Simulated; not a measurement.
# GaAs: a line through an energy map

How does the energy of GaAs (F-43m, No. 216; 2 atoms in the cell) vary with length along [111] over the lengths across it, at volume per atom = 18.47 Å³?

Program: an electronic-structure code. Level of theory: DFT LDA, scalar-relativistic, plane waves, PAW. These are calculated values, not measurements.

17 further runs of the same task are left out: 1 that didn't finish, 16 set aside as unsound or not needed.

## 1. Starting point

Symmetry: F-43m, No. 216, cubic system. The conventional cell has a = 5.603 Å, b = 5.603 Å, c = 5.603 Å, α = 90.00°, β = 90.00°, γ = 90.00°. Ga (site symmetry -43m) is surrounded by 4 As at 2.43 Å. Around As (site symmetry -43m) lie 4 Ga at 2.43 Å.

Structure file:

```
CELL_PARAMETERS angstrom
0.00000 2.80139 2.80139
2.80139 0.00000 2.80139
2.80139 2.80139 0.00000
ATOMIC_POSITIONS crystal
Ga 0.00000 0.00000 0.00000
As 0.75000 0.75000 0.75000
```

It is the result of an earlier relaxation at this level (volume 21.98 Å³/atom; gap on the mesh: 0.49 eV).

## 2. The scan

The energy is mapped over volume and the cell's shape.

- volume per atom: 7 values from 18.47 to 25.50 Å³
- length along [111] over the lengths across it, relative to the cubic cell: 7 values from 0.886 to 1.128

Nothing else is relaxed (fractional coordinates fixed). Energies count from the relaxed crystal. Points are written as (first, second).

## 3. Grid point (18.47 Å³, 0.923)

input.yaml reads:

```yaml
crystal:
  lattice:
    - [0.0, 2.7149567848, 2.7149567848]
    - [2.7149567848, 0.0, 2.7149567848]
    - [2.5752270089, 2.5752270089, 0.1397297759]
  atoms:
    - { symbol: Ga, position: [0.0, 0.0, 0.0] }
    - { symbol: As, position: [0.75, 0.75, 0.75] }
basis:
  ecutwfc: 420
kpoints:
  mp_grid: { grid: [12, 12, 12] }
hamiltonian:
  xc: lda
  pseudopotentials: { kind: paw, paw: { folder: soft_1 } }
scf:
  occupations: { method: gaussian, width: 0.05 }
output:
  forces: true
  stress: true
  eigenvalues: true
```

Run with:

```console
> dft run input.yaml --threads 1 --pin off --max-ram 2048MiB --backend cpu --events-out ev --progress --plain --runs-dir out
```

Output:

```text
Warning: <dir> the record states the generating functional pbe (its physics header spells it `PBE`), which answers neither for hamiltonian.xc's functional nor for the lda family's — results may be inconsistent (PPs are generated against a specific XC)
Warning: <dir> the record states the generating functional pbe (its physics header spells it `PBE`), which answers neither for hamiltonian.xc's functional nor for the lda family's — results may be inconsistent (PPs are generated against a specific XC)
Warning: RAYON_NUM_THREADS=1 ignored (pool sized by the plan → 1); use --threads N
Engine: dft, aarch64-unknown-linux-gnu
Pseudopotentials: kind: paw
Pseudopotential: Ga, paw, valence charge 13, recommended cutoff 420 eV (normal), <dir>
Pseudopotential: As, paw, valence charge 15, recommended cutoff 420 eV (normal), <dir>
Functional definition: SPW92
  exchange = slater_x
  correlation = pw_c
Crystal: 2 atoms, lattice volume = 36.934 Å³
Basis set: ecut = 420 eV, 717 PW (Γ)
Bands: 18, of which v1, the nominal top of the filled ones, is band 14 counted from 1 (13 counted from 0)
Symmetry: 6 space group operations
Space group: R3m (ITA 160), of the structure as read, at distance tolerance 3.3e-5 Å
k-points: 189 of 1728 (time reversal used)
Non-local potential: Ga, projectors of the file, l = 0: 2, l = 1: 2, l = 2: 3, l = 3: 1
Non-local potential: As, projectors of the file, l = 0: 2, l = 1: 2, l = 2: 3, l = 3: 1
PAW form: soft (Blöchl's): semilocal exchange-correlation on the pseudo side does not see the compensation charge
PAW frozen core: Ga, regenerated for the run's functional, and the local potential with it (the file was generated under x = pbe(κ = 0.804, μ = 0.2195149727645171), c = pbe(β = 0.06672455060314922))
PAW frozen core: As, regenerated for the run's functional, and the local potential with it (the file was generated under x = pbe(κ = 0.804, μ = 0.2195149727645171), c = pbe(β = 0.06672455060314922))
PAW one-centre angular grid: Ga, 590 points (default); XC on 64 Gauss nodes
PAW one-centre angular grid: As, 590 points (default); XC on 64 Gauss nodes
Initial density: superposition of atomic densities (chi_scale 0.1, normalization cell, long waves kept (reshape's long-wave potential 0.00 eV rms))
Initial wavefunctions: pseudopotential atomic-orbital guess
Functional: x = slater, c = lda
SCF iter   1: F=—  HF=-8480.987176 eV  |F-HF|=—  |Δ(HF+E_count)|=         —  Δρ=4.89e-2  dr2=6.19e-1  ethr=3.10e-3  ⟨swp⟩=5.6  Hψ=16508  notcnv=0
preconditioner: auto → none  [insulator: Δε(μ)=0.912 eV  Ē_g=16.801 eV  σ=0.050 eV  W_gap=1.00  n_scr=14 (ndim 8)  ℏωp=25.9 eV  f_vac=0.000  D(μ)=0.00/eV (n_scr^D=0)  ε∞_Penn≈3.4]
SCF iter   2: F=—  HF=-8480.818844 eV  |F-HF|=—  |Δ(HF+E_count)|=   1.68e-1  Δρ=2.08e-2  dr2=9.20e-2  ethr=2.21e-3  ⟨swp⟩=2.0  Hψ=5670  notcnv=0
SCF iter   3: F=—  HF=-8480.796814 eV  |F-HF|=—  |Δ(HF+E_count)|=   2.20e-2  Δρ=4.26e-3  dr2=2.54e-3  ethr=3.29e-4  ⟨swp⟩=3.8  Hψ=7139  notcnv=0
SCF iter   4: F=—  HF=-8480.795233 eV  |F-HF|=—  |Δ(HF+E_count)|=   1.58e-3  Δρ=7.88e-4  dr2=1.22e-4  ethr=9.06e-6  ⟨swp⟩=2.0  Hψ=6597  notcnv=0
SCF iter   5: F=—  HF=-8480.795230 eV  |F-HF|=—  |Δ(HF+E_count)|=   2.52e-6  Δρ=4.16e-4  dr2=3.37e-5  ethr=4.35e-7  ⟨swp⟩=2.0  Hψ=5135  notcnv=0
SCF iter   6: F=—  HF=-8480.795221 eV  |F-HF|=—  |Δ(HF+E_count)|=   8.77e-6  Δρ=7.80e-5  dr2=1.57e-6  ethr=1.20e-7  ⟨swp⟩=2.0  Hψ=6048  notcnv=0
SCF iter   7: F=—  HF=-8480.795221 eV  |F-HF|=—  |Δ(HF+E_count)|=   6.20e-7  Δρ=1.98e-5  dr2=6.57e-8  ethr=3.57e-10  ⟨swp⟩=4.1  Hψ=18594  notcnv=0
SCF iter   8: F=-8480.795221 eV  HF=-8480.795221 eV  |F-HF|=4.84e-10  |Δ(HF+E_count)|=   2.21e-8  Δρ=2.34e-6  dr2=1.06e-9  ethr=2.35e-10  ⟨swp⟩=4.2  Hψ=12373  notcnv=0
SCF 1 converged in 8 iterations: F = -8480.795221 eV  dr2 = 1.06e-9
SCF converged after 8 iterations
Free energy (F): -8480.795221 eV
Harris-Foulkes:  -8480.795221 eV  (|F-HF|=4.84e-10)
Internal energy: -8480.795221 eV  (E = F + TS)
E sigma→0 (E₀):  -8480.795221 eV
Fermi energy:    11.025464 eV
--- Per-component energies (eV) ---
  E_band       = -262.161218
  E_kinetic    = 217.279301
  E_local      = -3374.369540  (includes V_loc(G=0)·N_el)
  E_nonlocal   = -480.438545
  E_hartree    = 2019.103680
  E_xc         = -136.998549
  E_vxc        = -135.157364  (∫ρ·V_xc dr)
  E_paw        = -3847.532039  (= ΣΔE_a)
  E_vpaw       = -527.681313  (= ΣTr[D̂ρ^β])
  E_aug_tail   = -0.000227  (compensation charges beyond the density's cutoff)
  E_ewald      = -2881.643012
  E_core_change = 3.803710  (= ΣΔE_core)
  E_smearing   = -0.000000  (= −TS)
  E_closure    = 0.000000  (closes the sum)
  Σ components = -8480.795221   (vs F -8480.795221, Δ=0.00e0)
--- Forces (eV/Å), atoms counted from 1 ---
  atom   1  Ga    -1.04803920    -1.04803920     1.04803920
  atom   2  As     1.04804560     1.04804560    -1.04804560
  max |Σ_I F_I| component: 6.40e-6 eV/Å
--- Stress (GPa, compression-positive) ---
       20.656835       8.372643      -8.372643
        8.372643      20.656835      -8.372643
       -8.372643      -8.372643      20.656835
  P = ⅓ Tr σ = 20.6568 GPa (206.568 kbar)
--- Band table (eV; the first three rows and the last of 189) ---
  k-point 0: bands = ["-25.0486", "-25.0389", "-25.0389", "-25.0221", "-25.0221", "-4.8891", "-4.8260", "-4.8260", "-4.6926", "-4.6926", "-3.8260", "10.4930", "10.4930", "10.7600", "12.1883", "13.8687", "13.8687", "15.6241"]
  k-point 1: bands = ["-25.0486", "-25.0387", "-25.0387", "-25.0220", "-25.0220", "-4.9086", "-4.8209", "-4.8209", "-4.6938", "-4.6938", "-3.6995", "9.7671", "10.2704", "10.2704", "12.5511", "14.1769", "14.1769", "15.6055"]
  k-point 2: bands = ["-25.0487", "-25.0381", "-25.0381", "-25.0219", "-25.0219", "-4.9521", "-4.8077", "-4.8077", "-4.6967", "-4.6967", "-3.3366", "8.0664", "9.8008", "9.8008", "12.4180", "14.7975", "14.7975", "16.3427"]
  k-point 188: bands = ["-25.0475", "-25.0377", "-25.0359", "-25.0225", "-25.0204", "-5.0413", "-4.7880", "-4.7649", "-4.7077", "-4.6889", "-0.7881", "3.1113", "6.1088", "7.3496", "15.1423", "15.7228", "16.7543", "17.8087"]
```

Run time: 26 s. Hardware: 1 thread of Arm Neoverse N1, shared host; peak memory 0.4 GiB.

On the map this point reads 256 meV/atom.

## 4. The run at (18.47 Å³, 0.961)

Edit input.yaml of step 3 so:

```diff
@@ -2,5 +2,5 @@
   lattice:
-    - [0.0, 2.7149567848, 2.7149567848]
-    - [2.7149567848, 0.0, 2.7149567848]
-    - [2.5752270089, 2.5752270089, 0.1397297759]
+    - [0.0, 2.678867637, 2.678867637]
+    - [2.678867637, 0.0, 2.678867637]
+    - [2.6085027138, 2.6085027138, 0.0703649233]
   atoms:
```

Run with:

```console
> dft run input.yaml --threads 1 --pin off --max-ram 2048MiB --backend cpu --events-out ev --progress --plain --runs-dir out
```

Output:

```text
Warning: <dir> the record states the generating functional pbe (its physics header spells it `PBE`), which answers neither for hamiltonian.xc's functional nor for the lda family's — results may be inconsistent (PPs are generated against a specific XC)
Warning: <dir> the record states the generating functional pbe (its physics header spells it `PBE`), which answers neither for hamiltonian.xc's functional nor for the lda family's — results may be inconsistent (PPs are generated against a specific XC)
Warning: RAYON_NUM_THREADS=1 ignored (pool sized by the plan → 1); use --threads N
[... 7 set-up lines as earlier in the session ...]
Crystal: 2 atoms, lattice volume = 36.934 Å³
Basis set: ecut = 420 eV, 717 PW (Γ)
Bands: 18, of which v1, the nominal top of the filled ones, is band 14 counted from 1 (13 counted from 0)
[... 2 set-up lines as earlier in the session ...]
k-points: 189 of 1728 (time reversal used)
[... 10 set-up lines as earlier in the session ...]
SCF iter   1: F=—  HF=-8481.092488 eV  |F-HF|=—  |Δ(HF+E_count)|=         —  Δρ=4.88e-2  dr2=6.03e-1  ethr=3.10e-3  ⟨swp⟩=5.9  Hψ=16920  notcnv=0
preconditioner: auto → none  [insulator: Δε(μ)=1.172 eV  Ē_g=16.795 eV  σ=0.050 eV  W_gap=1.00  n_scr=14 (ndim 8)  ℏωp=25.9 eV  f_vac=0.000  D(μ)=0.00/eV (n_scr^D=0)  ε∞_Penn≈3.4]
SCF iter   2: F=—  HF=-8480.932713 eV  |F-HF|=—  |Δ(HF+E_count)|=   1.60e-1  Δρ=2.08e-2  dr2=9.25e-2  ethr=2.15e-3  ⟨swp⟩=2.0  Hψ=5670  notcnv=0
SCF iter   3: F=—  HF=-8480.910677 eV  |F-HF|=—  |Δ(HF+E_count)|=   2.20e-2  Δρ=4.30e-3  dr2=2.55e-3  ethr=3.30e-4  ⟨swp⟩=3.2  Hψ=6861  notcnv=0
SCF iter   4: F=—  HF=-8480.908869 eV  |F-HF|=—  |Δ(HF+E_count)|=   1.81e-3  Δρ=8.36e-4  dr2=1.31e-4  ethr=9.10e-6  ⟨swp⟩=2.0  Hψ=6742  notcnv=0
SCF iter   5: F=—  HF=-8480.908879 eV  |F-HF|=—  |Δ(HF+E_count)|=   1.00e-5  Δρ=4.08e-4  dr2=3.96e-5  ethr=4.68e-7  ⟨swp⟩=2.0  Hψ=6048  notcnv=0
SCF iter   6: F=—  HF=-8480.908863 eV  |F-HF|=—  |Δ(HF+E_count)|=   1.53e-5  Δρ=6.82e-5  dr2=8.63e-7  ethr=1.41e-7  ⟨swp⟩=2.0  Hψ=6048  notcnv=0
SCF iter   7: F=-8480.908863 eV  HF=-8480.908863 eV  |F-HF|=2.09e-8  |Δ(HF+E_count)|=   2.39e-7  Δρ=1.66e-5  dr2=5.17e-8  ethr=3.57e-10  ⟨swp⟩=5.9  Hψ=16311  notcnv=0
SCF 1 converged in 7 iterations: F = -8480.908863 eV  dr2 = 5.17e-8
SCF converged after 7 iterations
Free energy (F): -8480.908863 eV
Harris-Foulkes:  -8480.908863 eV  (|F-HF|=2.09e-8)
Internal energy: -8480.908863 eV  (E = F + TS)
E sigma→0 (E₀):  -8480.908863 eV
Fermi energy:    11.075260 eV
--- Per-component energies (eV) ---
  E_band       = -261.985199
  E_kinetic    = 217.140572
  E_local      = -3367.879080  (includes V_loc(G=0)·N_el)
  E_nonlocal   = -480.386907
  E_hartree    = 2016.062228
  E_xc         = -136.930952
  E_vxc        = -135.078537  (∫ρ·V_xc dr)
  E_paw        = -3847.650326  (= ΣΔE_a)
  E_vpaw       = -527.896444  (= ΣTr[D̂ρ^β])
  E_aug_tail   = -0.000199  (compensation charges beyond the density's cutoff)
  E_ewald      = -2885.067911
  E_core_change = 3.803710  (= ΣΔE_core)
  E_smearing   = -0.000000  (= −TS)
  E_closure    = -0.000000  (closes the sum)
  Σ components = -8480.908863   (vs F -8480.908863, Δ=0.00e0)
--- Forces (eV/Å), atoms counted from 1 ---
  atom   1  Ga    -0.47361963    -0.47361963     0.47361963
  atom   2  As     0.47365269     0.47365269    -0.47365269
  max |Σ_I F_I| component: 3.31e-5 eV/Å
--- Stress (GPa, compression-positive) ---
       19.659839       3.979683      -3.979683
        3.979683      19.659839      -3.979683
       -3.979683      -3.979683      19.659839
  P = ⅓ Tr σ = 19.6598 GPa (196.598 kbar)
--- Band table (eV; the first three rows and the last of 189) ---
  k-point 0: bands = ["-25.0434", "-25.0399", "-25.0399", "-25.0215", "-25.0215", "-4.8373", "-4.8134", "-4.8134", "-4.6771", "-4.6771", "-3.8263", "10.5402", "10.5402", "10.7073", "12.3886", "14.0818", "14.0818", "14.8850"]
  k-point 1: bands = ["-25.0434", "-25.0397", "-25.0397", "-25.0215", "-25.0215", "-4.8579", "-4.8094", "-4.8094", "-4.6778", "-4.6778", "-3.7049", "9.6420", "10.3515", "10.3515", "12.7746", "14.3444", "14.3444", "15.1244"]
  k-point 2: bands = ["-25.0434", "-25.0393", "-25.0393", "-25.0213", "-25.0213", "-4.9030", "-4.7990", "-4.7990", "-4.6792", "-4.6792", "-3.3597", "7.8796", "9.9385", "9.9385", "12.6494", "14.8877", "14.8877", "16.1659"]
  k-point 188: bands = ["-25.0422", "-25.0387", "-25.0369", "-25.0219", "-25.0200", "-5.0102", "-4.7674", "-4.7495", "-4.6931", "-4.6724", "-0.6929", "3.0914", "5.9920", "7.3412", "14.8720", "15.3347", "17.1270", "18.1504"]
```

It took 23 s on 1 thread of Arm Neoverse N1, shared host; peak memory 0.41 GiB.

That is 199 meV/atom from the zero.

## 5. The run at (18.47 Å³, 1.000)

Edit input.yaml of step 4 so:

```diff
@@ -2,5 +2,5 @@
   lattice:
-    - [0.0, 2.678867637, 2.678867637]
-    - [2.678867637, 0.0, 2.678867637]
-    - [2.6085027138, 2.6085027138, 0.0703649233]
+    - [0.0, 2.6432127248, 2.6432127248]
+    - [2.6432127248, 0.0, 2.6432127248]
+    - [2.6432127248, 2.6432127248, 0.0]
   atoms:
```

Run with:

```console
> dft run input.yaml --threads 1 --pin off --max-ram 2048MiB --backend cpu --events-out ev --progress --plain --runs-dir out
```

Output:

```text
Warning: <dir> the record states the generating functional pbe (its physics header spells it `PBE`), which answers neither for hamiltonian.xc's functional nor for the lda family's — results may be inconsistent (PPs are generated against a specific XC)
Warning: <dir> the record states the generating functional pbe (its physics header spells it `PBE`), which answers neither for hamiltonian.xc's functional nor for the lda family's — results may be inconsistent (PPs are generated against a specific XC)
Warning: RAYON_NUM_THREADS=1 ignored (pool sized by the plan → 1); use --threads N
[... 7 set-up lines as earlier in the session ...]
Crystal: 2 atoms, lattice volume = 36.934 Å³
Basis set: ecut = 420 eV, 725 PW (Γ)
Bands: 18, of which v1, the nominal top of the filled ones, is band 14 counted from 1 (13 counted from 0)
Symmetry: 24 space group operations
Space group: F-43m (ITA 216), of the structure as read, at distance tolerance 3.3e-5 Å
k-points: 72 of 1728 (time reversal used)
[... 10 set-up lines as earlier in the session ...]
SCF iter   1: F=—  HF=-8481.125945 eV  |F-HF|=—  |Δ(HF+E_count)|=         —  Δρ=4.87e-2  dr2=5.98e-1  ethr=3.10e-3  ⟨swp⟩=5.8  Hψ=6338  notcnv=0
preconditioner: auto → none  [insulator: Δε(μ)=1.285 eV  Ē_g=16.792 eV  σ=0.050 eV  W_gap=1.00  n_scr=14 (ndim 8)  ℏωp=25.9 eV  f_vac=0.000  D(μ)=0.00/eV (n_scr^D=0)  ε∞_Penn≈3.4]
SCF iter   2: F=—  HF=-8480.969054 eV  |F-HF|=—  |Δ(HF+E_count)|=   1.57e-1  Δρ=2.08e-2  dr2=9.26e-2  ethr=2.14e-3  ⟨swp⟩=2.0  Hψ=2160  notcnv=0
SCF iter   3: F=—  HF=-8480.947048 eV  |F-HF|=—  |Δ(HF+E_count)|=   2.20e-2  Δρ=4.35e-3  dr2=2.59e-3  ethr=3.31e-4  ⟨swp⟩=3.1  Hψ=2602  notcnv=0
SCF iter   4: F=—  HF=-8480.945126 eV  |F-HF|=—  |Δ(HF+E_count)|=   1.92e-3  Δρ=8.65e-4  dr2=1.36e-4  ethr=9.25e-6  ⟨swp⟩=2.0  Hψ=2570  notcnv=0
SCF iter   5: F=—  HF=-8480.945143 eV  |F-HF|=—  |Δ(HF+E_count)|=   1.71e-5  Δρ=4.02e-4  dr2=4.27e-5  ethr=4.86e-7  ⟨swp⟩=2.0  Hψ=2304  notcnv=0
SCF iter   6: F=—  HF=-8480.945125 eV  |F-HF|=—  |Δ(HF+E_count)|=   1.83e-5  Δρ=6.59e-5  dr2=7.64e-7  ethr=1.52e-7  ⟨swp⟩=2.0  Hψ=2304  notcnv=0
SCF iter   7: F=-8480.945124 eV  HF=-8480.945124 eV  |F-HF|=1.38e-8  |Δ(HF+E_count)|=   3.11e-7  Δρ=1.56e-5  dr2=4.74e-8  ethr=3.57e-10  ⟨swp⟩=5.3  Hψ=6089  notcnv=0
SCF 1 converged in 7 iterations: F = -8480.945124 eV  dr2 = 4.74e-8
SCF converged after 7 iterations
Free energy (F): -8480.945124 eV
Harris-Foulkes:  -8480.945124 eV  (|F-HF|=1.38e-8)
Internal energy: -8480.945124 eV  (E = F + TS)
E sigma→0 (E₀):  -8480.945124 eV
Fermi energy:    11.060910 eV
--- Per-component energies (eV) ---
  E_band       = -261.935621
  E_kinetic    = 217.094307
  E_local      = -3365.682789  (includes V_loc(G=0)·N_el)
  E_nonlocal   = -480.371640
  E_hartree    = 2015.029409
  E_xc         = -136.908796
  E_vxc        = -135.052632  (∫ρ·V_xc dr)
  E_paw        = -3847.687172  (= ΣΔE_a)
  E_vpaw       = -527.971827  (= ΣTr[D̂ρ^β])
  E_aug_tail   = -0.000181  (compensation charges beyond the density's cutoff)
  E_ewald      = -2886.221972
  E_core_change = 3.803710  (= ΣΔE_core)
  E_smearing   = -0.000000  (= −TS)
  E_closure    = -0.000000  (closes the sum)
  Σ components = -8480.945124   (vs F -8480.945124, Δ=0.00e0)
--- Forces (eV/Å), atoms counted from 1 ---
  atom   1  Ga     0.00000000    -0.00000000    -0.00000000
  atom   2  As     0.00000000     0.00000000    -0.00000000
  max |Σ_I F_I| component: 4.63e-17 eV/Å
--- Stress (GPa, compression-positive) ---
       19.338959      -0.000000      -0.000000
       -0.000000      19.338959       0.000000
       -0.000000       0.000000      19.338959
  P = ⅓ Tr σ = 19.3390 GPa (193.390 kbar)
--- Band table (eV; the first three rows and the last of 72) ---
  k-point 0: bands = ["-25.0411", "-25.0411", "-25.0411", "-25.0218", "-25.0218", "-4.8135", "-4.8135", "-4.8135", "-4.6721", "-4.6721", "-3.8259", "10.6006", "10.6006", "10.6006", "12.4852", "14.3045", "14.3045", "14.3045"]
  k-point 1: bands = ["-25.0411", "-25.0410", "-25.0410", "-25.0218", "-25.0218", "-4.8338", "-4.8104", "-4.8104", "-4.6725", "-4.6725", "-3.7113", "9.4543", "10.4411", "10.4411", "13.0082", "14.5273", "14.5273", "14.6524"]
  k-point 2: bands = ["-25.0410", "-25.0406", "-25.0406", "-25.0217", "-25.0217", "-4.8777", "-4.8021", "-4.8021", "-4.6729", "-4.6729", "-3.3872", "7.6609", "10.0806", "10.0806", "12.9207", "15.0003", "15.0003", "15.9490"]
  k-point 71: bands = ["-25.0406", "-25.0398", "-25.0369", "-25.0222", "-25.0202", "-5.0097", "-4.7519", "-4.7353", "-4.6922", "-4.6684", "-0.2210", "2.9554", "5.9803", "6.1642", "15.3301", "16.0739", "16.5465", "16.6251"]
```

It took 9.7 s on 1 thread of Arm Neoverse N1, shared host; peak memory 0.33 GiB.

On the map this point reads 181 meV/atom.

(Continued in part 2 of 2.)
